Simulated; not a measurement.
# SiAsH₄ (doublet): one geometry, many settings at a displaced geometry (v1)

Aim: run SiAsH₄ (doublet) at one geometry under a spread of methods and options, and see what each costs and gives.

Program: an electronic-structure code, Gaussian basis. Level of theory: the settings change from run to run. These are calculated values, not measurements.

23 further runs of the same task are left out: 1 for a known fault of the program, 8 that didn't finish, 14 set aside as unsound or not needed.

## Step 1: What is computed

The geometry is a PBE0/def2-TZVP stationary point (not a proven minimum) with its atoms shifted at random (size 0.040 Å). No spin-orbit coupling is included. The filled d shell of As may be among the frozen orbitals whatever the setting's name suggests; the logs give the count.

6 atoms, charge 0, spin multiplicity 2.

Atoms are counted from 1 here; the program's logs count them from 0.

Bond lengths: Si1–As2 2.368 Å, Si1–H3 1.462 Å, Si1–H4 1.443 Å, As2–H5 1.589 Å, As2–H6 1.547 Å. Angles: As2–Si1–H3 106.7°, As2–Si1–H4 109.2°, H3–Si1–H4 108.7°, Si1–As2–H5 96.1°, Si1–As2–H6 94.5°, H5–As2–H6 88.9°.

## Step 2: HF/cc-pVDZ

File in.yaml:

```yaml
crystal:
  periodic: [false, false, false]
  atoms:
    - {symbol: Si, position_ang: [-0.122719, 0.011265, 1.691568]}
    - {symbol: As, position_ang: [0.058855, -0.004877, -0.668966]}
    - {symbol: H, position_ang: [0.610817, -1.155536, 2.178374]}
    - {symbol: H, position_ang: [0.508039, 1.201590, 2.208175]}
    - {symbol: H, position_ang: [-1.068913, -1.096207, -0.916429]}
    - {symbol: H, position_ang: [-1.005203, 1.098782, -0.879246]}
basis:
  gaussian: {orbitals: cc-pVDZ, fitting: {mean_field: def2-universal-jkfit}}
magnetization: {spin_polarized: false, initial_magnetization: 1}
hamiltonian: {xc: hf}
accuracy: high
scf: {lower_state_search: full}
output: {orbitals: {seedname: orbitals}}
```

Run with:

```console
dft run in.yaml --threads 1 --pin off --events-out ev --progress --plain --max-ram 2393MiB
```

Standard output:

```text
Functional definition: HF
  name "HF"
  cite "Fock, Z. Phys. 61, 126 (1930) doi:10.1007/BF01340294"
  parent pbe
  exchange = exact_x
  correlation = 0
466 factors; integrals over basis functions are off by at most 4.1e-1 eV
mean field evaluation 1: about -68718.2206 eV, gradient 1.1e1 eV
mean field evaluation 2: about -68719.0610 eV, gradient 3.4e0 eV
mean field evaluation 4: about -68719.2043 eV, gradient 3.3e-1 eV
mean field evaluation 8: about -68662.5019 eV, gradient 6.8e1 eV
mean field evaluation 16: about -68662.5019 eV, gradient 6.8e1 eV
mean field evaluation 32: about -68719.2059 eV, gradient 2.7e-4 eV
mean field -68719.20590824 eV, -2525.3842375771 hartree, gradient 9.8e-9 eV, S^2 0.750000; 5 other end points of the search recorded, 0 dependent functions left out
reference -68719.20590824 eV, -2525.3842375771 hartree; 26, 25 occupied and 39, 40 virtual orbitals, 466 factors
Total energy: -68719.20590824 eV, -2525.3842375771 hartree
```

Run time: 2.4 s. Hardware: 1 thread of Arm Neoverse V2, shared host.

## Step 3: HF/6-31G*

in.yaml: that of step 2 with these lines changed.

```diff
@@ -10,7 +10,5 @@
 basis:
-  gaussian: {orbitals: cc-pVDZ, fitting: {mean_field: def2-universal-jkfit}}
+  gaussian: {orbitals: "6-31G*", point_charges: [{charge: 1.00, position_ang: [3.703, -0.937, -0.219]}]}
 magnetization: {spin_polarized: false, initial_magnetization: 1}
 hamiltonian: {xc: hf}
-accuracy: high
-scf: {lower_state_search: full}
 output: {orbitals: {seedname: orbitals}}
```

Launched as before.

Standard output:

```text
Functional definition: HF
  name "HF"
  cite "Fock, Z. Phys. 61, 126 (1930) doi:10.1007/BF01340294"
  parent pbe
  exchange = exact_x
  correlation = 0
624 factors; integrals over basis functions are off by at most 1.1e-3 eV
mean field evaluation 1: about -68710.7642 eV, gradient 1.1e1 eV
mean field evaluation 2: about -68710.7884 eV, gradient 1.1e1 eV
mean field evaluation 4: about -68711.7764 eV, gradient 1.3e0 eV
mean field evaluation 8: about -68711.7929 eV, gradient 3.3e-2 eV
mean field -68711.79288740 eV, -2525.1118140861 hartree, gradient 6.2e-5 eV, S^2 0.750000; 0 other end points of the search recorded, 0 dependent functions left out
reference -68711.79288740 eV, -2525.1118140861 hartree; 26, 25 occupied and 36, 37 virtual orbitals, 624 factors
Total energy: -68711.79288740 eV, -2525.1118140861 hartree
```

Wall time 0.78 s (1 thread of Arm Neoverse V2, shared host).

## Step 4: BCCD(T) on UHF/cc-pVDZ

in.yaml: that of step 3 with these lines changed.

```diff
@@ -10,5 +10,5 @@
 basis:
-  gaussian: {orbitals: "6-31G*", point_charges: [{charge: 1.00, position_ang: [3.703, -0.937, -0.219]}]}
-magnetization: {spin_polarized: false, initial_magnetization: 1}
-hamiltonian: {xc: hf}
-output: {orbitals: {seedname: orbitals}}
+  gaussian: {orbitals: cc-pVDZ}
+magnetization: {spin_polarized: true, initial_magnetization: 1}
+correlation: {method: bccd_t, electrons: outside_noble_gas}
+scf: {lower_state_search: light}
```

Same command.

Standard output, cut to the lines that bear on the results:

```text
Functional definition: HF
  name "HF"
  cite "Fock, Z. Phys. 61, 126 (1930) doi:10.1007/BF01340294"
  parent pbe
[...]
684 factors; integrals over basis functions are off by at most 1.1e-3 eV
[...]
mean field -68719.25707881 eV, -2525.3861180609 hartree, gradient 5.3e-6 eV, S^2 0.757059; 0 other end points of the search recorded, 0 dependent functions left out
19 core orbitals not correlated: weight in the atoms' cores, before any rotation towards them, 1.000 or more for the frozen orbitals, at most 0.000 for the correlated occupied ones
reference -68719.25707881 eV, -2525.3861180609 hartree; 7, 6 occupied and 39, 40 virtual orbitals, 684 factors
second order -5.46780350 eV of doubles, -0.00000000 eV of singles
cycle   1  -6.32150589 eV  change   -8.5e-1 eV  update   7.5e-2
[...]
cycle  11  -6.63298171 eV  change    7.8e-7 eV  update   9.6e-6
perturbative correction -0.19465286 eV, -0.0071533606 hartree
Total energy: -68726.08471337 eV, -2525.6370290031 hartree
```

It took 3.3 s on 1 thread of Arm Neoverse V2, shared host.

From the report: ⟨S²⟩ of the determinant 0.757 (pure doublet: 0.75); correlation -6.8276 eV; largest double amplitude 0.04.

## Step 5: CISDTQ/STO-3G

in.yaml: that of step 4 with these lines changed.

```diff
@@ -10,5 +10,4 @@
 basis:
-  gaussian: {orbitals: cc-pVDZ}
-magnetization: {spin_polarized: true, initial_magnetization: 1}
-correlation: {method: bccd_t, electrons: outside_noble_gas}
-scf: {lower_state_search: light}
+  gaussian: {orbitals: STO-3G, fitting: {mean_field: def2-universal-jkfit}}
+magnetization: {spin_polarized: false, initial_magnetization: 1}
+correlation: {active_space: {ras: {orbitals: [6, 1, 5], electrons: 13, max_holes: 4, max_particles: 4}, fixed_orbitals: true}}
```

Launched as before.

Standard output:

```text
Functional definition: HF
  name "HF"
  cite "Fock, Z. Phys. 61, 126 (1930) doi:10.1007/BF01340294"
  parent pbe
  exchange = exact_x
  correlation = 0
466 factors; integrals over basis functions are off by at most 1.7e-2 eV
mean field evaluation 1: about -67950.8283 eV, gradient 7.4e0 eV
mean field evaluation 2: about -67951.3108 eV, gradient 1.7e0 eV
mean field evaluation 4: about -67951.3564 eV, gradient 8.4e-2 eV
mean field -67951.35643682 eV, -2497.1662899695 hartree, gradient 1.7e-6 eV, S^2 0.750000; 0 other end points of the search recorded, 0 dependent functions left out
reference -67951.35643682 eV, -2497.1662899695 hartree; 26, 25 occupied and 5, 6 virtual orbitals, 466 factors
state -67953.99694010 eV, -2497.2633266750 hartree
Total energy: -67953.99694010 eV, -2497.2633266750 hartree
```

It took 1.2 s on 1 thread of Arm Neoverse V2, shared host.

From the report: 116,802 determinants.

## Step 6: BCCD(T)/cc-pVDZ

in.yaml: that of step 5 with these lines changed.

```diff
@@ -10,4 +10,6 @@
 basis:
-  gaussian: {orbitals: STO-3G, fitting: {mean_field: def2-universal-jkfit}}
-magnetization: {spin_polarized: false, initial_magnetization: 1}
-correlation: {active_space: {ras: {orbitals: [6, 1, 5], electrons: 13, max_holes: 4, max_particles: 4}, fixed_orbitals: true}}
+  gaussian: {orbitals: cc-pVDZ}
+magnetization: {spin_polarized: true, initial_magnetization: 1}
+hamiltonian: {xc: {name: B3LYP}}
+correlation: {method: bccd_t, electrons: outside_noble_gas}
+output: {forces: true}
```

Launched as before.

Standard output, cut to the lines that bear on the results:

```text
Functional definition: B3LYP
  name "B3LYP"
  cite "Stephens, Devlin, Chabalowski & Frisch, J. Phys. Chem. 98, 11623 (1994) doi:10.1021/j100096a001"
  cite "Becke, Phys. Rev. A 38, 3098 (1988) doi:10.1103/PhysRevA.38.3098"
  cite "Lee, Yang & Parr, Phys. Rev. B 37, 785 (1988) doi:10.1103/PhysRevB.37.785"
  cite "Vosko, Wilk & Nusair, Can. J. Phys. 58, 1200 (1980) doi:10.1139/p80-159"
[...]
684 factors; integrals over basis functions are off by at most 1.1e-3 eV
[...]
mean field -68783.62325406 eV, -2527.7515313722 hartree, gradient 5.2e-6 eV, S^2 0.752303; 0 other end points of the search recorded, 0 dependent functions left out
19 core orbitals not correlated: weight in the atoms' cores, before any rotation towards them, 1.000 or more for the frozen orbitals, at most 0.000 for the correlated occupied ones
reference -68718.70432997 eV, -2525.3658049157 hartree; 7, 6 occupied and 39, 40 virtual orbitals, 684 factors
second order -5.77952780 eV of doubles, -0.25154076 eV of singles
cycle   1  -6.70983566 eV  change   -6.8e-1 eV  update   6.6e-2
[...]
cycle  12  -6.98690017 eV  change    1.8e-6 eV  update   2.2e-6
perturbative correction -0.19463022 eV, -0.0071525288 hartree
[...]
Total energy: -68725.88586036 eV, -2525.6297212898 hartree
Atom 0 at    -0.122719     0.011265     1.691568 Å, force    -0.792420    -0.445309    -0.397746 eV/Å
Atom 1 at     0.058855    -0.004877    -0.668966 Å, force    -1.071657    -0.327147    -0.636219 eV/Å
Atom 2 at     0.610817    -1.155536     2.178374 Å, force     0.313936    -0.564622     0.329286 eV/Å
Atom 3 at     0.508039     1.201590     2.208175 Å, force     0.460035     0.923167     0.397121 eV/Å
Atom 4 at    -1.068913    -1.096207    -0.916429 Å, force     0.761605     0.487648     0.246545 eV/Å
Atom 5 at    -1.005203     1.098782    -0.879246 Å, force     0.328502    -0.073737     0.061013 eV/Å
Dipole moment:    -0.072878     0.015493     0.012649 e Å
```

Run time: 16 s. Hardware: 1 thread of Arm Neoverse V2, shared host; peak memory 0.31 GiB.

From the report: ⟨S²⟩ of the determinant 0.752 (pure doublet: 0.75); correlation -7.1815 eV; largest double amplitude 0.04.

## Step 7: CASSCF(1,4)/STO-3G

in.yaml: that of step 6 with these lines changed.

```diff
@@ -10,6 +10,5 @@
 basis:
-  gaussian: {orbitals: cc-pVDZ}
-magnetization: {spin_polarized: true, initial_magnetization: 1}
-hamiltonian: {xc: {name: B3LYP}}
-correlation: {method: bccd_t, electrons: outside_noble_gas}
+  gaussian: {orbitals: STO-3G}
+magnetization: {spin_polarized: false, initial_magnetization: 1}
+correlation: {active_space: {window: {electrons: 1, orbitals: 4}}}
 output: {forces: true}
```

Launched as before.

Standard output, cut to the lines that bear on the results:

```text
Functional definition: HF
  name "HF"
  cite "Fock, Z. Phys. 61, 126 (1930) doi:10.1007/BF01340294"
  parent pbe
[...]
325 factors; integrals over basis functions are off by at most 3.5e-5 eV
[...]
mean field -67951.34386801 eV, -2497.1658280742 hartree, gradient 5.8e-6 eV, S^2 0.750000; 0 other end points of the search recorded, 0 dependent functions left out
reference -67951.34386801 eV, -2497.1658280742 hartree; 26, 25 occupied and 5, 6 virtual orbitals, 325 factors
state -67951.34386801 eV, -2497.1658280742 hartree
[...]
Total energy: -67951.34386801 eV, -2497.1658280742 hartree
Atom 0 at    -0.122719     0.011265     1.691568 Å, force     0.534654    -0.577647    -0.673756 eV/Å
Atom 1 at     0.058855    -0.004877    -0.668966 Å, force    -3.978965    -0.294571     0.168093 eV/Å
Atom 2 at     0.610817    -1.155536     2.178374 Å, force    -0.381847     0.810208    -0.151311 eV/Å
Atom 3 at     0.508039     1.201590     2.208175 Å, force    -0.059551    -0.379325    -0.133151 eV/Å
Atom 4 at    -1.068913    -1.096207    -0.916429 Å, force     2.215028     1.717259     0.537252 eV/Å
Atom 5 at    -1.005203     1.098782    -0.879246 Å, force     1.670681    -1.275924     0.252873 eV/Å
Dipole moment:    -0.278566     0.009623     0.247383 e Å
```

Wall time 0.57 s (1 thread of Arm Neoverse V2, shared host).

From the report: 4 determinants; active occupations 1.00, 0.00, 0.00, 0.00. With so small a space the active step adds no correlation: the energy is the mean field's.

## Step 8: CCSD(T)/cc-pVDZ

in.yaml: that of step 7 with these lines changed.

```diff
@@ -10,5 +10,6 @@
 basis:
-  gaussian: {orbitals: STO-3G}
+  gaussian: {orbitals: cc-pVDZ}
 magnetization: {spin_polarized: false, initial_magnetization: 1}
-correlation: {active_space: {window: {electrons: 1, orbitals: 4}}}
-output: {forces: true}
+hamiltonian: {xc: {name: PBE0}}
+correlation: {method: ccsd_t, electrons: valence}
+scf: {lower_state_search: off}
```

Launched as before.

Standard output, cut to the lines that bear on the results:

```text
Functional definition: PBE0
  name "PBE0"
  cite "Adamo & Barone, J. Chem. Phys. 110, 6158 (1999) doi:10.1063/1.478522"
  cite "Perdew, Burke & Ernzerhof, Phys. Rev. Lett. 77, 3865 (1996) doi:10.1103/PhysRevLett.77.3865"
  parent pbe
[...]
684 factors; integrals over basis functions are off by at most 1.1e-3 eV
[...]
mean field -68771.05029486 eV, -2527.2894836438 hartree, gradient 6.2e-6 eV, S^2 0.750000; 0 other end points of the search recorded, 0 dependent functions left out
14 core orbitals not correlated: weight in the atoms' cores, before any rotation towards them, 1.000 or more for the frozen orbitals, at most 0.000 for the correlated occupied ones
reference -68718.75161698 eV, -2525.3675426810 hartree; 12, 11 occupied and 39, 40 virtual orbitals, 684 factors
second order -6.36470463 eV of doubles, -0.33408056 eV of singles
cycle   1  -7.25552718 eV  change   -5.6e-1 eV  update   6.8e-2
[...]
cycle   9  -7.55046537 eV  change    1.2e-5 eV  update   2.4e-5
perturbative correction -0.23303828 eV, -0.0085639989 hartree
Total energy: -68726.53512062 eV, -2525.6535811642 hartree
Checks for a lower state left out: stability, starts, cluster_reference, orbital_swaps, neighbouring_geometries, increment
```

Run time: 6.5 s. Hardware: 1 thread of Arm Neoverse V2, shared host.

From the report: correlation -7.7835 eV; T1 0.013; largest double amplitude 0.04. The orbitals are Kohn-Sham ones, so correlation energy and T1 don't compare with those on Hartree-Fock orbitals.

## Step 9: CASSCF(1,2)/6-31G

in.yaml: that of step 8 with these lines changed.

```diff
@@ -10,6 +10,5 @@
 basis:
-  gaussian: {orbitals: cc-pVDZ}
+  gaussian: {orbitals: 6-31G}
 magnetization: {spin_polarized: false, initial_magnetization: 1}
-hamiltonian: {xc: {name: PBE0}}
-correlation: {method: ccsd_t, electrons: valence}
-scf: {lower_state_search: off}
+correlation: {active_space: {window: {electrons: 1, orbitals: 2}}}
+scf: {lower_state_search: full}
```

Launched as before.

Standard output:

```text
Functional definition: HF
  name "HF"
  cite "Fock, Z. Phys. 61, 126 (1930) doi:10.1007/BF01340294"
  parent pbe
  exchange = exact_x
  correlation = 0
518 factors; integrals over basis functions are off by at most 3.0e-4 eV
mean field evaluation 1: about -68707.7994 eV, gradient 9.3e0 eV
mean field evaluation 2: about -68707.8427 eV, gradient 9.4e0 eV
mean field evaluation 4: about -68708.5719 eV, gradient 9.4e-1 eV
mean field evaluation 8: about -68708.5788 eV, gradient 6.7e-2 eV
mean field evaluation 16: about -68653.9008 eV, gradient 6.6e1 eV
mean field evaluation 32: about -68708.5789 eV, gradient 3.3e-4 eV
mean field evaluation 64: about -68697.2704 eV, gradient 3.0e1 eV
mean field -68708.57891741 eV, -2524.9937028672 hartree, gradient 1.2e-6 eV, S^2 0.750000; 5 other end points of the search recorded, 0 dependent functions left out
reference -68708.57891741 eV, -2524.9937028672 hartree; 26, 25 occupied and 24, 25 virtual orbitals, 518 factors
state -68708.57891741 eV, -2524.9937028672 hartree
Total energy: -68708.57891741 eV, -2524.9937028672 hartree
```

It took 2 s on 1 thread of Arm Neoverse V2, shared host.

From the report: 2 determinants; active occupations 1.00, 0.00. With so small a space the active step adds no correlation: the energy is the mean field's.

## Step 10: CCSD/cc-pVDZ

in.yaml: that of step 9 with these lines changed.

```diff
@@ -10,5 +10,7 @@
 basis:
-  gaussian: {orbitals: 6-31G}
+  gaussian: {orbitals: cc-pVDZ}
 magnetization: {spin_polarized: false, initial_magnetization: 1}
-correlation: {active_space: {window: {electrons: 1, orbitals: 2}}}
-scf: {lower_state_search: full}
+hamiltonian: {xc: {name: PBE0}}
+correlation: {method: ccsd, electrons: valence}
+accuracy: high
+output: {forces: true}
```

Launched as before.

Standard output, cut to the lines that bear on the results:

```text
Functional definition: PBE0
  name "PBE0"
  cite "Adamo & Barone, J. Chem. Phys. 110, 6158 (1999) doi:10.1063/1.478522"
  cite "Perdew, Burke & Ernzerhof, Phys. Rev. Lett. 77, 3865 (1996) doi:10.1103/PhysRevLett.77.3865"
  parent pbe
[...]
1456 factors; integrals over basis functions are off by at most 4.5e-9 eV
[...]
mean field -68771.05031957 eV, -2527.2894845521 hartree, gradient 2.7e-8 eV, S^2 0.750000; 0 other end points of the search recorded, 0 dependent functions left out
[...]
14 core orbitals not correlated: weight in the atoms' cores, before any rotation towards them, 1.000 or more for the frozen orbitals, at most 0.000 for the correlated occupied ones
reference -68718.75172149 eV, -2525.3675465219 hartree; 12, 11 occupied and 39, 40 virtual orbitals, 1456 factors
second order -6.36474851 eV of doubles, -0.33408202 eV of singles
cycle   1  -7.25552341 eV  change   -5.6e-1 eV  update   6.8e-2
[...]
cycle  22  -7.55045779 eV  change   4.8e-10 eV  update   2.2e-9
[...]
Total energy: -68726.30217929 eV, -2525.6450207280 hartree
Atom 0 at    -0.122719     0.011265     1.691568 Å, force    -0.738045    -0.447610    -0.463459 eV/Å
Atom 1 at     0.058855    -0.004877    -0.668966 Å, force    -1.243006    -0.321373    -0.582527 eV/Å
Atom 2 at     0.610817    -1.155536     2.178374 Å, force     0.292715    -0.544375     0.323370 eV/Å
Atom 3 at     0.508039     1.201590     2.208175 Å, force     0.440900     0.902889     0.389330 eV/Å
Atom 4 at    -1.068913    -1.096207    -0.916429 Å, force     0.840942     0.557400     0.261458 eV/Å
Atom 5 at    -1.005203     1.098782    -0.879246 Å, force     0.406494    -0.146931     0.071827 eV/Å
Dipole moment:    -0.079762     0.015670     0.028401 e Å
```

It took 63 s on 1 thread of Arm Neoverse V2, shared host; peak memory 0.49 GiB.

From the report: correlation -7.5505 eV; T1 0.013; largest double amplitude 0.04. The orbitals are Kohn-Sham ones, so correlation energy and T1 don't compare with those on Hartree-Fock orbitals.

## Step 11: All runs side by side

Where basis and cores are those of an earlier UCCSDT(Q)/cc-pVDZ run (-68726.1258 eV), and the state is the same kind, the miss against it is given.

| level | correlated | functions | energy (eV) | from UCCSDT(Q) (meV) | time |
| --- | --- | --- | --- | --- | --- |
| HF/cc-pVDZ |  | 65 | -68719.2059 | 6919.9 | 2.4 s |
| HF/6-31G* (beside a point charge) |  | 62 | -68711.7929 |  | 0.78 s |
| BCCD(T) on UHF/cc-pVDZ | outside noble gas | 65 | -68726.0847 | 41.1 | 3.3 s |
| CISDTQ/STO-3G | outside noble gas | 31 | -67953.9969 |  | 1.2 s |
| BCCD(T)/cc-pVDZ (on B3LYP orbitals) | outside noble gas | 65 | -68725.8859 | 239.9 | 16 s |
| CASSCF(1,4)/STO-3G |  | 31 | -67951.3439 |  | 0.57 s |
| CCSD(T)/cc-pVDZ (on PBE0 orbitals) | valence | 65 | -68726.5351 |  | 6.5 s |
| CASSCF(1,2)/6-31G |  | 50 | -68708.5789 |  | 2 s |
| CCSD/cc-pVDZ (on PBE0 orbitals) | valence | 65 | -68726.3022 |  | 63 s |

## Step 12: Results

| quantity | value |
| --- | --- |
| runs | 9 |
| quickest | CASSCF(1,4)/STO-3G, 0.57 s |
| slowest | CCSD/cc-pVDZ (on PBE0 orbitals), 63 s |

Total energies in different bases, with other cores or another treatment of relativity can't be set against each other. CCSD/cc-pVDZ (on PBE0 orbitals) took 111 times as long as CASSCF(1,4)/STO-3G; the jobs differ in more than the method. Among the correlated runs with a miss given, it spans +41 to +240 meV. Hartree-Fock, CASSCF and CASCI lack dynamic correlation by design. Cores frozen from Kohn-Sham orbitals shift the total energy.
